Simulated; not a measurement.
# ZrS2: W on a Zr site

Aim: put W on a Zr site into a supercell of ZrS2 (P-3m1 host), relax it, and see where its spin, its levels and any extra charge sit.

Program: an electronic-structure code. Level of theory: DFT PBE, scalar-relativistic, plane waves, PAW. These are calculated values, not measurements.

### 1 The starting structure

The structure is trigonal, space group P-3m1 (No. 164). The conventional cell has a = 3.691 Å, b = 3.691 Å, c = 6.041 Å, α = 90.00°, β = 90.00°, γ = 120.00°. Zr (site symmetry -3m) is surrounded by 6 S at 2.57 Å. Around S (site symmetry 3m) lie 3 Zr at 2.57 Å.

Coordinates:

```cif
data_structure
_symmetry_space_group_name_H-M 'P 1'
_symmetry_Int_Tables_number 1
_cell_length_a 11.0741
_cell_length_b 11.0741
_cell_length_c 12.0822
_cell_angle_alpha 90.000
_cell_angle_beta 90.000
_cell_angle_gamma 120.000
_cell_volume 1283.20
loop_
_atom_site_label
_atom_site_type_symbol
_atom_site_fract_x
_atom_site_fract_y
_atom_site_fract_z
_atom_site_occupancy
Zr1 Zr 0.00000 0.00000 0.00000 1
Zr2 Zr 0.00000 0.00000 0.50000 1
Zr3 Zr 0.00000 0.33333 0.00000 1
Zr4 Zr 0.00000 0.33333 0.50000 1
Zr5 Zr 0.00000 0.66667 0.00000 1
Zr6 Zr 0.00000 0.66667 0.50000 1
Zr7 Zr 0.33333 0.00000 0.00000 1
Zr8 Zr 0.33333 0.00000 0.50000 1
Zr9 Zr 0.33333 0.33333 0.00000 1
Zr10 Zr 0.33333 0.33333 0.50000 1
Zr11 Zr 0.33333 0.66667 0.00000 1
Zr12 Zr 0.33333 0.66667 0.50000 1
Zr13 Zr 0.66667 0.00000 0.00000 1
Zr14 Zr 0.66667 0.00000 0.50000 1
Zr15 Zr 0.66667 0.33333 0.00000 1
Zr16 Zr 0.66667 0.33333 0.50000 1
Zr17 Zr 0.66667 0.66667 0.00000 1
Zr18 Zr 0.66667 0.66667 0.50000 1
S1 S 0.22222 0.11111 0.38105 1
S2 S 0.22222 0.11111 0.88104 1
S3 S 0.22222 0.44444 0.38105 1
S4 S 0.22222 0.44444 0.88104 1
S5 S 0.22222 0.77778 0.38105 1
S6 S 0.22222 0.77778 0.88104 1
S7 S 0.55556 0.11111 0.38105 1
S8 S 0.55556 0.11111 0.88104 1
S9 S 0.55556 0.44444 0.38105 1
S10 S 0.55556 0.44444 0.88104 1
S11 S 0.55556 0.77778 0.38105 1
S12 S 0.55556 0.77778 0.88104 1
S13 S 0.88889 0.11111 0.38105 1
S14 S 0.88889 0.11111 0.88104 1
S15 S 0.88889 0.44444 0.38105 1
S16 S 0.88889 0.44444 0.88104 1
S17 S 0.88889 0.77778 0.38105 1
S18 S 0.88889 0.77778 0.88104 1
S19 S 0.11111 0.22222 0.11896 1
S20 S 0.11111 0.22222 0.61896 1
S21 S 0.11111 0.55556 0.11896 1
S22 S 0.11111 0.55556 0.61896 1
S23 S 0.11111 0.88889 0.11896 1
S24 S 0.11111 0.88889 0.61896 1
S25 S 0.44444 0.22222 0.11896 1
S26 S 0.44444 0.22222 0.61896 1
S27 S 0.44444 0.55556 0.11896 1
S28 S 0.44444 0.55556 0.61896 1
S29 S 0.44444 0.88889 0.11896 1
S30 S 0.44444 0.88889 0.61896 1
S31 S 0.77778 0.22222 0.11896 1
S32 S 0.77778 0.22222 0.61896 1
S33 S 0.77778 0.55556 0.11896 1
S34 S 0.77778 0.55556 0.61896 1
S35 S 0.77778 0.88889 0.11896 1
S36 S 0.77778 0.88889 0.61896 1
```

The runs take a perfect supercell of 54 atoms; the defect goes to fractional position (0.000, 0.000, 0.000).

### 2 The perfect supercell

File input.yaml:

```yaml
crystal:
  lattice:
    - [11.074148, 0.0, 0.0]
    - [-5.537074, 9.590493, 0.0]
    - [0.0, 0.0, 12.082154]
  atoms:
    - { symbol: Zr, position: [0.0, 0.0, 0.0] }
    - { symbol: Zr, position: [0.0, 0.0, 0.5] }
    - { symbol: Zr, position: [0.0, 0.333333, 0.0] }
    - { symbol: Zr, position: [0.0, 0.333333, 0.5] }
    - { symbol: Zr, position: [0.0, 0.666667, 0.0] }
    - { symbol: Zr, position: [0.0, 0.666667, 0.5] }
    - { symbol: Zr, position: [0.333333, 0.0, 0.0] }
    - { symbol: Zr, position: [0.333333, 0.0, 0.5] }
    - { symbol: Zr, position: [0.333333, 0.333333, 0.0] }
    - { symbol: Zr, position: [0.333333, 0.333333, 0.5] }
    - { symbol: Zr, position: [0.333333, 0.666667, 0.0] }
    - { symbol: Zr, position: [0.333333, 0.666667, 0.5] }
    - { symbol: Zr, position: [0.666667, 0.0, 0.0] }
    - { symbol: Zr, position: [0.666667, 0.0, 0.5] }
    - { symbol: Zr, position: [0.666667, 0.333333, 0.0] }
    - { symbol: Zr, position: [0.666667, 0.333333, 0.5] }
    - { symbol: Zr, position: [0.666667, 0.666667, 0.0] }
    - { symbol: Zr, position: [0.666667, 0.666667, 0.5] }
    - { symbol: S, position: [0.222222, 0.111111, 0.381045] }
    - { symbol: S, position: [0.222222, 0.111111, 0.881045] }
    - { symbol: S, position: [0.222222, 0.444444, 0.381045] }
    - { symbol: S, position: [0.222222, 0.444444, 0.881045] }
    - { symbol: S, position: [0.222222, 0.777778, 0.381045] }
    - { symbol: S, position: [0.222222, 0.777778, 0.881045] }
    - { symbol: S, position: [0.555556, 0.111111, 0.381045] }
    - { symbol: S, position: [0.555556, 0.111111, 0.881045] }
    - { symbol: S, position: [0.555556, 0.444444, 0.381045] }
    - { symbol: S, position: [0.555556, 0.444444, 0.881045] }
    - { symbol: S, position: [0.555556, 0.777778, 0.381045] }
    - { symbol: S, position: [0.555556, 0.777778, 0.881045] }
    - { symbol: S, position: [0.888889, 0.111111, 0.381045] }
    - { symbol: S, position: [0.888889, 0.111111, 0.881045] }
    - { symbol: S, position: [0.888889, 0.444444, 0.381045] }
    - { symbol: S, position: [0.888889, 0.444444, 0.881045] }
    - { symbol: S, position: [0.888889, 0.777778, 0.381045] }
    - { symbol: S, position: [0.888889, 0.777778, 0.881045] }
    - { symbol: S, position: [0.111111, 0.222222, 0.118955] }
    - { symbol: S, position: [0.111111, 0.222222, 0.618955] }
    - { symbol: S, position: [0.111111, 0.555556, 0.118955] }
    - { symbol: S, position: [0.111111, 0.555556, 0.618955] }
    - { symbol: S, position: [0.111111, 0.888889, 0.118955] }
    - { symbol: S, position: [0.111111, 0.888889, 0.618955] }
    - { symbol: S, position: [0.444444, 0.222222, 0.118955] }
    - { symbol: S, position: [0.444444, 0.222222, 0.618955] }
    - { symbol: S, position: [0.444444, 0.555556, 0.118955] }
    - { symbol: S, position: [0.444444, 0.555556, 0.618955] }
    - { symbol: S, position: [0.444444, 0.888889, 0.118955] }
    - { symbol: S, position: [0.444444, 0.888889, 0.618955] }
    - { symbol: S, position: [0.777778, 0.222222, 0.118955] }
    - { symbol: S, position: [0.777778, 0.222222, 0.618955] }
    - { symbol: S, position: [0.777778, 0.555556, 0.118955] }
    - { symbol: S, position: [0.777778, 0.555556, 0.618955] }
    - { symbol: S, position: [0.777778, 0.888889, 0.118955] }
    - { symbol: S, position: [0.777778, 0.888889, 0.618955] }
basis:
  ecutwfc: 420
  fft_grid_basis: typed
kpoints:
  mp_grid: { grid: [3, 3, 1] }
hamiltonian:
  xc: pbe
  pseudopotentials: { kind: paw }
scf:
  occupations: { method: gaussian, width: 0.05 }
output:
  forces: true
  stress: false
  eigenvalues: true
  bader: false
  write_density: true
  volumetric_format: npy
```

The run is started by

```console
$ dft run input.yaml --threads 8 --pin off --max-ram 16384MiB --backend cpu --events-out ev --progress --plain --runs-dir out
```

Log, shortened:

```text
Warning: the atoms were moved onto the symmetric positions of the space group found under crystal.symmetry.tolerance 1.0e-5 (fractional; no operation is sought that the atoms, as they stand in a round, miss by more than twice it, and no atom is moved by as much as it), and the run uses [...]
Warning: RAYON_NUM_THREADS=8 ignored (pool sized by the plan → 8); use --threads N
[...]
Pseudopotentials: kind: paw
Pseudopotential: Zr, paw, valence charge 12, recommended cutoff 420 eV (normal), Zr.paw
Pseudopotential: S, paw, valence charge 6, recommended cutoff 420 eV (normal), S.paw
Functional definition: PBE
[...]
Crystal: 54 atoms, lattice volume = 1283.204 Å³
Basis set: ecut = 420 eV, 25067 PW (Γ), exchange–correlation on 150×150×162 points (8 copies of the dense FFT grid, shifted against one another)
[...]
k-points: 3 of 9
[...]
SCF iter   1: F=—  HF=-107867.400298 eV  |F-HF|=—  |Δ(HF+E_count)|=         —  Δρ=1.29e-3  dr2=3.16e-2  ethr=1.77e-3  ⟨swp⟩=5.0  Hψ=3065  notcnv=0  defer=25
[...]
SCF iter   7: F=-107867.393774 eV  HF=-107867.393774 eV  |F-HF|=1.14e-7  |Δ(HF+E_count)|=   4.86e-7  Δρ=1.20e-6  dr2=2.73e-8  ethr=2.31e-11  ⟨swp⟩=6.7  Hψ=3026  notcnv=0
[...]
SCF converged after 7 iterations
Free energy (F): -107867.393774 eV
[...]
E sigma→0 (E₀):  -107867.393774 eV
Fermi energy:    6.964107 eV
[...]
--- Forces (eV/Å), atoms counted from 1 ---
  atom   1  Zr     0.00000000     0.00000000     0.00000000
  atom   2  Zr    -0.00000000    -0.00000000     0.00000000
  atom   3  Zr     0.00000000     0.00000000     0.00000000
  atom   4  Zr     0.00000000    -0.00000000    -0.00000000
  atom   5  Zr    -0.00000000    -0.00000000     0.00000000
  atom   6  Zr     0.00000000    -0.00000000     0.00000000
  atom   7  Zr     0.00000000     0.00000000    -0.00000000
  atom   8  Zr     0.00000000     0.00000000     0.00000000
[...]
--- Band table (eV) ---
[...]
```

Run time: 4.1 s. Hardware: 8 threads of Intel Xeon 6975P-C (Granite Rapids), shared host; peak memory 5.1 GiB.

### 3 Relaxing the defect cell

Atoms within 3.2 Å of the site are nudged at random by about 0.03 Å, and the nearest get small starting moments, so that symmetry and spin can break.

Edit input.yaml of step 2 so:

```diff
@@ -6,3 +6,3 @@
   atoms:
-    - { symbol: Zr, position: [0.0, 0.0, 0.0] }
+    - { symbol: W, position: [0.0008685305, 0.0003672584, -0.0015250598], spin: 0.5 }
     - { symbol: Zr, position: [0.0, 0.0, 0.5] }
@@ -25,3 +25,3 @@
     - { symbol: S, position: [0.222222, 0.111111, 0.381045] }
-    - { symbol: S, position: [0.222222, 0.111111, 0.881045] }
+    - { symbol: S, position: [0.2211223066, 0.1122054782, 0.8801139398], spin: 0.5 }
     - { symbol: S, position: [0.222222, 0.444444, 0.381045] }
@@ -37,3 +37,3 @@
     - { symbol: S, position: [0.888889, 0.111111, 0.381045] }
-    - { symbol: S, position: [0.888889, 0.111111, 0.881045] }
+    - { symbol: S, position: [0.8955303184, 0.1107210268, 0.8821632898], spin: 0.5 }
     - { symbol: S, position: [0.888889, 0.444444, 0.381045] }
@@ -41,4 +41,4 @@
     - { symbol: S, position: [0.888889, 0.777778, 0.381045] }
-    - { symbol: S, position: [0.888889, 0.777778, 0.881045] }
-    - { symbol: S, position: [0.111111, 0.222222, 0.118955] }
+    - { symbol: S, position: [0.8872295996, 0.7771875318, 0.88184098], spin: 0.5 }
+    - { symbol: S, position: [0.1102731721, 0.221292998, 0.1192365316], spin: 0.5 }
     - { symbol: S, position: [0.111111, 0.222222, 0.618955] }
@@ -46,3 +46,3 @@
     - { symbol: S, position: [0.111111, 0.555556, 0.618955] }
-    - { symbol: S, position: [0.111111, 0.888889, 0.118955] }
+    - { symbol: S, position: [0.1072666582, 0.8865583955, 0.1225569997], spin: 0.5 }
     - { symbol: S, position: [0.111111, 0.888889, 0.618955] }
@@ -58,4 +58,6 @@
     - { symbol: S, position: [0.777778, 0.555556, 0.618955] }
-    - { symbol: S, position: [0.777778, 0.888889, 0.118955] }
+    - { symbol: S, position: [0.7713940269, 0.888321529, 0.1192931236], spin: 0.5 }
     - { symbol: S, position: [0.777778, 0.888889, 0.618955] }
+magnetization:
+  spin_polarized: true
 basis:
@@ -73,5 +75,10 @@
   stress: false
-  eigenvalues: true
+  eigenvalues: false
   bader: false
-  write_density: true
+  write_density: false
   volumetric_format: npy
+  populations: true
+relax:
+  adjacent_minimum: "off"
+  max_steps: 30
+  f_tol: 0.05
```

The run is started by

```console
$ dft run input.yaml --threads 8 --pin off --max-ram 16384MiB --backend cpu --events-out ev --progress --plain --runs-dir out
```

Log, shortened:

```text
settings of this run that can trade accuracy for cost: output.eigenvalues: false. Do not mix this run's numbers with those of runs without the same settings; the input reference describes each key
Warning: RAYON_NUM_THREADS=8 ignored (pool sized by the plan → 8); use --threads N
[...]
[... 1 set-up line as earlier in the session ...]
Pseudopotential: W, paw, valence charge 14, recommended cutoff 420 eV (normal), W.paw
[...]
    45      S      6.3455     0.0003
    46      S      6.3535     0.0002
    47      S      6.3454     0.0003
    48      S      6.3487     0.0043
    49      S      6.3478    -0.0002
    50      S      6.3487     0.0041
    51      S      6.3479    -0.0002
    52      S      6.3129     0.0242
    53      S      6.3455    -0.0004
  spilling = 0.005642 (of n_electrons = 434.000000)
settings of this run that can trade accuracy for cost: output.eigenvalues: false. Do not mix this run's numbers with those of runs without the same settings; the input reference describes each key
```

It took 3.3 min on 8 threads of Intel Xeon 6975P-C (Granite Rapids), shared host; peak memory 12 GiB.

| step | energy from step 1 (eV) | largest force component (eV/Å) |
| --- | --- | --- |
| 1 | 0.000 | 0.989 |
| 2 | -0.281 | 0.390 |
| 3 | -0.351 | 0.092 |
| 4 | -0.354 | 0.058 |
| 5 | -0.355 | 0.006 |

(Continued in part 2 of 3.)
